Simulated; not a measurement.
# BaGaSi: a listed cell, distorted in several ways

How do energy, forces, pressure and gap of BaGaSi change under swapped elements? Each case is one self-consistent run.

Computed with an electronic-structure code (DFT PBEsol, scalar-relativistic, plane waves, PAW, unless a step's input says otherwise).

2 further runs of the same task are left out: 2 that didn't finish.

### 1 The system as given

The structure is hexagonal, space group P-6m2 (No. 187). The conventional cell has a = 4.238 Å, b = 4.238 Å, c = 5.182 Å, α = 90.00°, β = 90.00°, γ = 120.00°. Ba (site symmetry -6m2) has 6 Ga at 3.56 Å and 6 Si at 3.56 Å as nearest neighbours. Ga (site symmetry -6m2) has 3 Si at 2.45 Å as nearest neighbours. Si (site symmetry -6m2) has 3 Ga at 2.45 Å as nearest neighbours.

Structure file:

```cif
data_structure
_symmetry_space_group_name_H-M 'P-6m2'
_symmetry_Int_Tables_number 187
_cell_length_a 4.2378
_cell_length_b 4.2378
_cell_length_c 5.1821
_cell_angle_alpha 90.000
_cell_angle_beta 90.000
_cell_angle_gamma 120.000
_cell_volume 80.60
loop_
_atom_site_label
_atom_site_type_symbol
_atom_site_symmetry_multiplicity
_atom_site_Wyckoff_symbol
_atom_site_fract_x
_atom_site_fract_y
_atom_site_fract_z
_atom_site_occupancy
Ba1 Ba 1 a 0.00000 0.00000 0.00000 1
Ga1 Ga 1 d 0.33333 0.66667 0.50000 1
Si1 Si 1 f 0.66667 0.33333 0.50000 1
```

The structure comes from the Materials Project (structure only).

### 2 Substitution of an element, cell strained: Ga → Tl, first probe

What differs from the listed cell: Tl takes all sites of Ga, and lengths are scaled by 1.031 as a first guess of the size; strain xx, yy, zz, yz, xz, xy = +3.4, +3.4, +3.4, +0.0, +0.0, +0.0 %.

Input file input.yaml:

```yaml
crystal:
  lattice:
    - [4.5153339919, 0.0, 0.0]
    - [-2.2576669959, 3.9103939435, 0.0]
    - [0.0, 0.0, 5.5215186926]
  atoms:
    - { symbol: Ba, position: [0.0, 0.0, 0.0] }
    - { symbol: Tl, position: [0.3333333333, 0.6666666667, 0.5] }
    - { symbol: Si, position: [0.6666666667, 0.3333333333, 0.5] }
basis:
  ecutwfc: 420
kpoints:
  mp_grid: { grid: [6, 6, 4] }
hamiltonian:
  xc: pbesol
scf:
  occupations: { method: gaussian, width: 0.1 }
output:
  forces: true
  stress: true
  eigenvalues: true
```

The run is started by

```sh
> dft run input.yaml --threads 1 --pin off --max-ram 1331MiB --backend cpu --events-out ev --progress --plain --runs-dir out
```

Standard output, cut to the lines that bear on the results:

```text
[...]
SCF converged after 7 iterations
Free energy (F): -17780.438945 eV
[...]
E sigma→0 (E₀):  -17780.433763 eV
Entropy (-TS):   -0.010366 eV (-3.455 meV/atom)
Fermi energy:    8.180554 eV
[...]
--- Forces (eV/Å), atoms counted from 1 ---
  atom   1  Ba    -0.00000000     0.00000000     0.00000000
  atom   2  Tl     0.00000000    -0.00000000    -0.00000000
  atom   3  Si    -0.00000000     0.00000000     0.00000000
[...]
--- Stress (GPa, compression-positive) ---
       -0.000896      -0.000000      -0.000000
       -0.000000      -0.000896      -0.000000
       -0.000000      -0.000000      -5.452655
  P = ⅓ Tr σ = -1.8181 GPa (-18.181 kbar)
--- Band table (eV; the first three rows and the last of 21) ---
  k-point 0: bands = ["-20.1174", "-5.3638", "-5.1460", "-5.1460", "-3.7509", "-3.7023", "-3.7023", "-3.4128", "-3.4128", "-1.4802", "6.4674", "7.1505", "7.5589", "7.5589", "7.9233", "11.1462", "11.1462", "11.5980"]
[...]
```

It took 2.1 s on 1 thread of an x86-64 CPU, shared host; peak memory 0.37 GiB.

### 3 One element swapped, cell strained: Ga → Tl

Changes to input.yaml since step 2:

```diff
@@ -12,3 +12,3 @@
 kpoints:
-  mp_grid: { grid: [6, 6, 4] }
+  mp_grid: { grid: [12, 12, 8] }
 hamiltonian:
```

The run is started by

```sh
> dft run input.yaml --threads 1 --pin off --max-ram 1331MiB --backend cpu --events-out ev --progress --plain --runs-dir out
```

Standard output, cut to the lines that bear on the results:

```text
Warning: RAYON_NUM_THREADS=1 ignored (pool sized by the plan → 1); use --threads N
[...]
Pseudopotentials: kind: paw
Pseudopotential: Ba, paw, valence charge 10, recommended cutoff 420 eV (normal), Ba.paw
Pseudopotential: Tl, paw, valence charge 13, recommended cutoff 420 eV (normal), Tl.paw
Pseudopotential: Si, paw, valence charge 4, recommended cutoff 420 eV (normal), Si.paw
Functional definition: PBEsol
[...]
Crystal: 3 atoms, lattice volume = 97.492 Å³
Basis set: ecut = 420 eV, 1873 PW (Γ), exchange–correlation on 64×64×80 points (8 copies of the dense FFT grid, shifted against one another)
Bands: 18, of which v1, the nominal top of the filled ones, is band 14 counted from 1 (13 counted from 0)
Symmetry: 12 space group operations
Space group: P-6m2 (ITA 187), of the structure as read, at distance tolerance 4.6e-5 Å
k-points: 95 of 1152 (time reversal used)
[...]
SCF iter   8: F=-17780.429143 eV  HF=-17780.429143 eV  |F-HF|=1.18e-9  |Δ(HF+E_count)|=   1.41e-8  Δρ=1.78e-6  dr2=6.12e-9  ethr=3.70e-10  ⟨swp⟩=6.1  Hψ=8365  notcnv=0
[...]
SCF converged after 8 iterations
Free energy (F): -17780.429143 eV
[...]
E sigma→0 (E₀):  -17780.425978 eV
Entropy (-TS):   -0.006330 eV (-2.110 meV/atom)
Fermi energy:    8.299892 eV
[...]
--- Forces (eV/Å), atoms counted from 1 ---
  atom   1  Ba    -0.00000000     0.00000000     0.00000000
  atom   2  Tl    -0.00000000    -0.00000000    -0.00000000
  atom   3  Si     0.00000000     0.00000000     0.00000000
[...]
--- Stress (GPa, compression-positive) ---
       -0.465892       0.000000      -0.000000
       -0.000000      -0.465892      -0.000000
       -0.000000      -0.000000      -5.218372
  P = ⅓ Tr σ = -2.0501 GPa (-20.501 kbar)
--- Band table (eV; the first three rows and the last of 95) ---
  k-point 0: bands = ["-20.0876", "-5.3392", "-5.1166", "-5.1166", "-3.7922", "-3.7505", "-3.7505", "-3.4539", "-3.4539", "-1.5113", "6.4527", "7.1174", "7.5287", "7.5287", "7.9398", "11.1359", "11.1359", "11.5943"]
[...]
```

Run time: 8.4 s. Hardware: 1 thread of an x86-64 CPU, shared host; peak memory 0.46 GiB.

### 4 Changed: mixing.algorithm broyden, mixing.beta 0.5, mixing.ndim 16

Changes to input.yaml since step 3:

```diff
@@ -17,5 +17,6 @@
   occupations: { method: gaussian, width: 0.1 }
+  mixing: { algorithm: broyden, beta: 0.5, ndim: 16 }
 output:
   forces: true
+  eigenvalues: true
   stress: true
-  eigenvalues: true
```

The run is started by

```sh
> dft run input.yaml --threads 1 --pin off --max-ram 1331MiB --backend cpu --events-out ev --progress --plain --runs-dir out
```

Standard output, cut to the lines that bear on the results:

```text
Warning: RAYON_NUM_THREADS=1 ignored (pool sized by the plan → 1); use --threads N
[...]
[... 5 set-up lines as earlier in the session ...]
[...]
Crystal: 3 atoms, lattice volume = 97.492 Å³
Basis set: ecut = 420 eV, 1873 PW (Γ), exchange–correlation on 64×64×80 points (8 copies of the dense FFT grid, shifted against one another)
Bands: 18, of which v1, the nominal top of the filled ones, is band 14 counted from 1 (13 counted from 0)
[... 2 set-up lines as earlier in the session ...]
k-points: 95 of 1152 (time reversal used)
[...]
Stability not checked: this state was not tested for a lower state beside it, because the mixer in use, unlike msr1, does not test its closes by its own steps (another_mixer; see scf.mixing.algorithm and scf.lower_state_search)
Free energy (F): -17780.429143 eV
[...]
E sigma→0 (E₀):  -17780.425978 eV
Entropy (-TS):   -0.006330 eV (-2.110 meV/atom)
Fermi energy:    8.299898 eV
[...]
--- Forces (eV/Å), atoms counted from 1 ---
  atom   1  Ba    -0.00000000     0.00000000     0.00000000
  atom   2  Tl     0.00000000    -0.00000000    -0.00000000
  atom   3  Si    -0.00000000     0.00000000     0.00000000
[...]
--- Stress (GPa, compression-positive) ---
       -0.465881      -0.000000      -0.000000
       -0.000000      -0.465881      -0.000000
       -0.000000      -0.000000      -5.218475
  P = ⅓ Tr σ = -2.0501 GPa (-20.501 kbar)
--- Band table (eV; the first three rows and the last of 95) ---
  k-point 0: bands = ["-20.0876", "-5.3392", "-5.1166", "-5.1166", "-3.7921", "-3.7504", "-3.7504", "-3.4538", "-3.4538", "-1.5112", "6.4528", "7.1174", "7.5287", "7.5287", "7.9397", "11.1360", "11.1360", "11.5943"]
[...]
```

It took 9.2 s on 1 thread of an x86-64 CPU, shared host; peak memory 0.46 GiB.

| run | ending | energy change | pressure (GPa) | gap (eV) | force (eV/Å) | cycles | time |
| --- | --- | --- | --- | --- | --- | --- | --- |
| step 3 | converged | 0 | -2.1 | 0.00 | 0.00 | 8 | 8.4 s |
| variant | converged | 0.0 meV/atom | -2.1 | 0.00 | 0.00 | 9 | 9.2 s |

Same state: the changed mixing leaves the energy within 0.5 meV/atom. Cost: 9 SCF cycles against 8.

### 5 One element swapped, cell strained: Ga → Tl, first probe

Against the listed cell: Tl takes all sites of Ga, and lengths are scaled by 1.031 as a first guess of the size; strain xx, yy, zz, yz, xz, xy = +3.9, +3.9, +3.9, +0.0, +0.0, +0.0 %.

Changes to input.yaml since step 3:

```diff
@@ -2,5 +2,5 @@
   lattice:
-    - [4.5153339919, 0.0, 0.0]
-    - [-2.2576669959, 3.9103939435, 0.0]
-    - [0.0, 0.0, 5.5215186926]
+    - [4.5399714259, 0.0, 0.0]
+    - [-2.2699857129, 3.9317305873, 0.0]
+    - [0.0, 0.0, 5.5516462652]
   atoms:
@@ -12,3 +12,3 @@
 kpoints:
-  mp_grid: { grid: [12, 12, 8] }
+  mp_grid: { grid: [6, 6, 4] }
 hamiltonian:
```

The run is started by

```sh
> dft run input.yaml --threads 1 --pin off --max-ram 1331MiB --backend cpu --events-out ev --progress --plain --runs-dir out
```

Standard output, cut to the lines that bear on the results:

```text
Warning: RAYON_NUM_THREADS=1 ignored (pool sized by the plan → 1); use --threads N
[...]
[... 5 set-up lines as earlier in the session ...]
[...]
Crystal: 3 atoms, lattice volume = 99.097 Å³
Basis set: ecut = 420 eV, 1897 PW (Γ), exchange–correlation on 64×64×80 points (8 copies of the dense FFT grid, shifted against one another)
Bands: 18, of which v1, the nominal top of the filled ones, is band 14 counted from 1 (13 counted from 0)
[... 2 set-up lines as earlier in the session ...]
k-points: 21 of 144 (time reversal used)
[...]
SCF iter   7: F=-17780.418021 eV  HF=-17780.418021 eV  |F-HF|=2.73e-10  |Δ(HF+E_count)|=   4.69e-9  Δρ=2.38e-6  dr2=7.34e-9  ethr=3.70e-10  ⟨swp⟩=7.0  Hψ=1950  notcnv=0
[...]
SCF converged after 7 iterations
Free energy (F): -17780.418021 eV
[...]
E sigma→0 (E₀):  -17780.412732 eV
Entropy (-TS):   -0.010577 eV (-3.526 meV/atom)
Fermi energy:    8.014584 eV
[...]
--- Forces (eV/Å), atoms counted from 1 ---
  atom   1  Ba     0.00000000    -0.00000000     0.00000000
  atom   2  Tl    -0.00000000     0.00000000     0.00000000
  atom   3  Si    -0.00000000    -0.00000000     0.00000000
[...]
--- Stress (GPa, compression-positive) ---
       -0.672299       0.000000       0.000000
        0.000000      -0.672299       0.000000
        0.000000       0.000000      -5.706523
  P = ⅓ Tr σ = -2.3504 GPa (-23.504 kbar)
--- Band table (eV; the first three rows and the last of 21) ---
  k-point 0: bands = ["-20.3318", "-5.5664", "-5.3618", "-5.3618", "-3.8816", "-3.8408", "-3.8408", "-3.5628", "-3.5628", "-1.5934", "6.3066", "6.8871", "7.3843", "7.3843", "7.7493", "10.9363", "10.9363", "11.3939"]
[...]
```

Run time: 2.4 s. Hardware: 1 thread of an x86-64 CPU, shared host; peak memory 0.37 GiB.

### 6 One element swapped, cell strained: Ga → Tl

Changes to input.yaml since step 5:

```diff
@@ -12,3 +12,3 @@
 kpoints:
-  mp_grid: { grid: [6, 6, 4] }
+  mp_grid: { grid: [12, 12, 8] }
 hamiltonian:
```

The run is started by

```sh
> dft run input.yaml --threads 1 --pin off --max-ram 1331MiB --backend cpu --events-out ev --progress --plain --runs-dir out
```

Standard output, cut to the lines that bear on the results:

```text
Warning: RAYON_NUM_THREADS=1 ignored (pool sized by the plan → 1); use --threads N
[...]
[... 5 set-up lines as earlier in the session ...]
[...]
Crystal: 3 atoms, lattice volume = 99.097 Å³
Basis set: ecut = 420 eV, 1897 PW (Γ), exchange–correlation on 64×64×80 points (8 copies of the dense FFT grid, shifted against one another)
Bands: 18, of which v1, the nominal top of the filled ones, is band 14 counted from 1 (13 counted from 0)
[... 2 set-up lines as earlier in the session ...]
k-points: 95 of 1152 (time reversal used)
[...]
SCF iter   8: F=-17780.406099 eV  HF=-17780.406099 eV  |F-HF|=3.78e-9  |Δ(HF+E_count)|=   1.76e-8  Δρ=1.95e-6  dr2=9.52e-9  ethr=3.70e-10  ⟨swp⟩=6.1  Hψ=8293  notcnv=0
[...]
SCF converged after 8 iterations
Free energy (F): -17780.406099 eV
[...]
E sigma→0 (E₀):  -17780.402688 eV
Entropy (-TS):   -0.006823 eV (-2.274 meV/atom)
Fermi energy:    8.129813 eV
[...]
--- Forces (eV/Å), atoms counted from 1 ---
  atom   1  Ba     0.00000000    -0.00000000     0.00000000
  atom   2  Tl    -0.00000000     0.00000000     0.00000000
  atom   3  Si     0.00000000    -0.00000000     0.00000000
[...]
--- Stress (GPa, compression-positive) ---
       -1.064122       0.000000       0.000000
        0.000000      -1.064122       0.000000
        0.000000       0.000000      -5.489511
  P = ⅓ Tr σ = -2.5393 GPa (-25.393 kbar)
--- Band table (eV; the first three rows and the last of 95) ---
  k-point 0: bands = ["-20.3041", "-5.5436", "-5.3343", "-5.3343", "-3.9198", "-3.8857", "-3.8857", "-3.6009", "-3.6009", "-1.6224", "6.2932", "6.8562", "7.3560", "7.3560", "7.7648", "10.9276", "10.9276", "11.3897"]
[...]
```

It took 8.5 s on 1 thread of an x86-64 CPU, shared host; peak memory 0.47 GiB.

### 7 Variant: ecutwfc 250 eV

Changes to input.yaml since step 6:

```diff
@@ -10,3 +10,3 @@
 basis:
-  ecutwfc: 420
+  ecutwfc: "250 eV"
 kpoints:
@@ -19,3 +19,3 @@
   forces: true
+  eigenvalues: true
   stress: true
-  eigenvalues: true
```

The run is started by

```sh
> dft run input.yaml --threads 1 --pin off --max-ram 1331MiB --backend cpu --events-out ev --progress --plain --runs-dir out
```

Standard output, cut to the lines that bear on the results:

```text
Warning: basis.ecutwfc = 250 eV is below the records' recommended 420 eV, and the density's cutoff is lower with it unless basis.ecutrho_ratio is high enough to keep the records' density cutoff: compare with a run at a higher cutoff
Warning: RAYON_NUM_THREADS=1 ignored (pool sized by the plan → 1); use --threads N
[...]
[... 5 set-up lines as earlier in the session ...]
[...]
Crystal: 3 atoms, lattice volume = 99.097 Å³
Basis set: ecut = 250 eV, 921 PW (Γ), exchange–correlation on 48×48×60 points (8 copies of the dense FFT grid, shifted against one another)
Bands: 18, of which v1, the nominal top of the filled ones, is band 14 counted from 1 (13 counted from 0)
[... 1 set-up line as earlier in the session ...]
[...]
SCF iter   1: F=—  HF=-17779.604896 eV  |F-HF|=—  |Δ(HF+E_count)|=         —  Δρ=1.23e-2  dr2=1.97e-1  ethr=1.77e-3  ⟨swp⟩=6.7  Hψ=9662  notcnv=0
[...]
SCF iter   8: F=-17779.531898 eV  HF=-17779.531898 eV  |F-HF|=1.61e-9  |Δ(HF+E_count)|=   2.76e-8  Δρ=2.93e-6  dr2=1.12e-8  ethr=3.70e-10  ⟨swp⟩=5.7  Hψ=7568  notcnv=0
[...]
SCF converged after 8 iterations
Free energy (F): -17779.531898 eV
[...]
E sigma→0 (E₀):  -17779.528475 eV
Entropy (-TS):   -0.006846 eV (-2.282 meV/atom)
Fermi energy:    8.144496 eV
[...]
--- Forces (eV/Å), atoms counted from 1 ---
  atom   1  Ba     0.00000000    -0.00000000     0.00000000
  atom   2  Tl    -0.00000000     0.00000000     0.00000000
  atom   3  Si     0.00000000    -0.00000000     0.00000000
[...]
--- Stress (GPa, compression-positive) ---
       -0.876623       0.000000       0.000000
        0.000000      -0.876623       0.000000
        0.000000       0.000000      -5.308488
  P = ⅓ Tr σ = -2.3539 GPa (-23.539 kbar)
--- Band table (eV; the first three rows and the last of 95) ---
  k-point 0: bands = ["-20.3067", "-5.5455", "-5.3358", "-5.3358", "-4.1361", "-4.1197", "-4.1197", "-3.8504", "-3.8504", "-1.6552", "6.3062", "6.8381", "7.3715", "7.3715", "7.7739", "10.9549", "10.9549", "11.4125"]
[...]
```

It took 4.1 s on 1 thread of an x86-64 CPU, shared host; peak memory 0.41 GiB.

| run | ending | energy change | pressure (GPa) | gap (eV) | force (eV/Å) | cycles | time |
| --- | --- | --- | --- | --- | --- | --- | --- |
| step 6 | converged | 0 | -2.5 | 0.00 | 0.00 | 8 | 8.5 s |
| variant | converged | +291.4 meV/atom | -2.4 | 0.00 | 0.00 | 8 | 4.1 s |

Changing the cutoff moves the energy by +291.4 meV/atom. The lower cutoff gives the higher energy: the smaller basis describes the state less well. The log warns that the cutoff is under what these potentials recommend, so the shift is basis error. Cost: 4.1 s against 8.5 s. The variant is not converged in its settings.

### 8 Results

| step | case | energy (meV/atom) | pressure (GPa) | largest force (eV/Å) | gap on the mesh (eV) |
| --- | --- | --- | --- | --- | --- |
|  | listed cell, run earlier | 0 | -1.8 | 0.00 | 0.00 |
| 3 | one element swapped, cell strained: Ga → Tl | n/a | -2.1 | 0.00 | 0.00 |
| 6 | one element swapped, cell strained: Ga → Tl | n/a | -2.5 | 0.00 | 0.00 |

Energies are counted from the listed cell, with the smearing taken to zero. Other atoms or functionals have another zero of energy (n/a). A gap of 0.00 means none on the mesh at this level.

In words: At the listed geometry the pressure is -1.8 GPa and the largest force 0.00 eV/Å: not this functional's equilibrium. Spin-orbit coupling is left out for Tl.
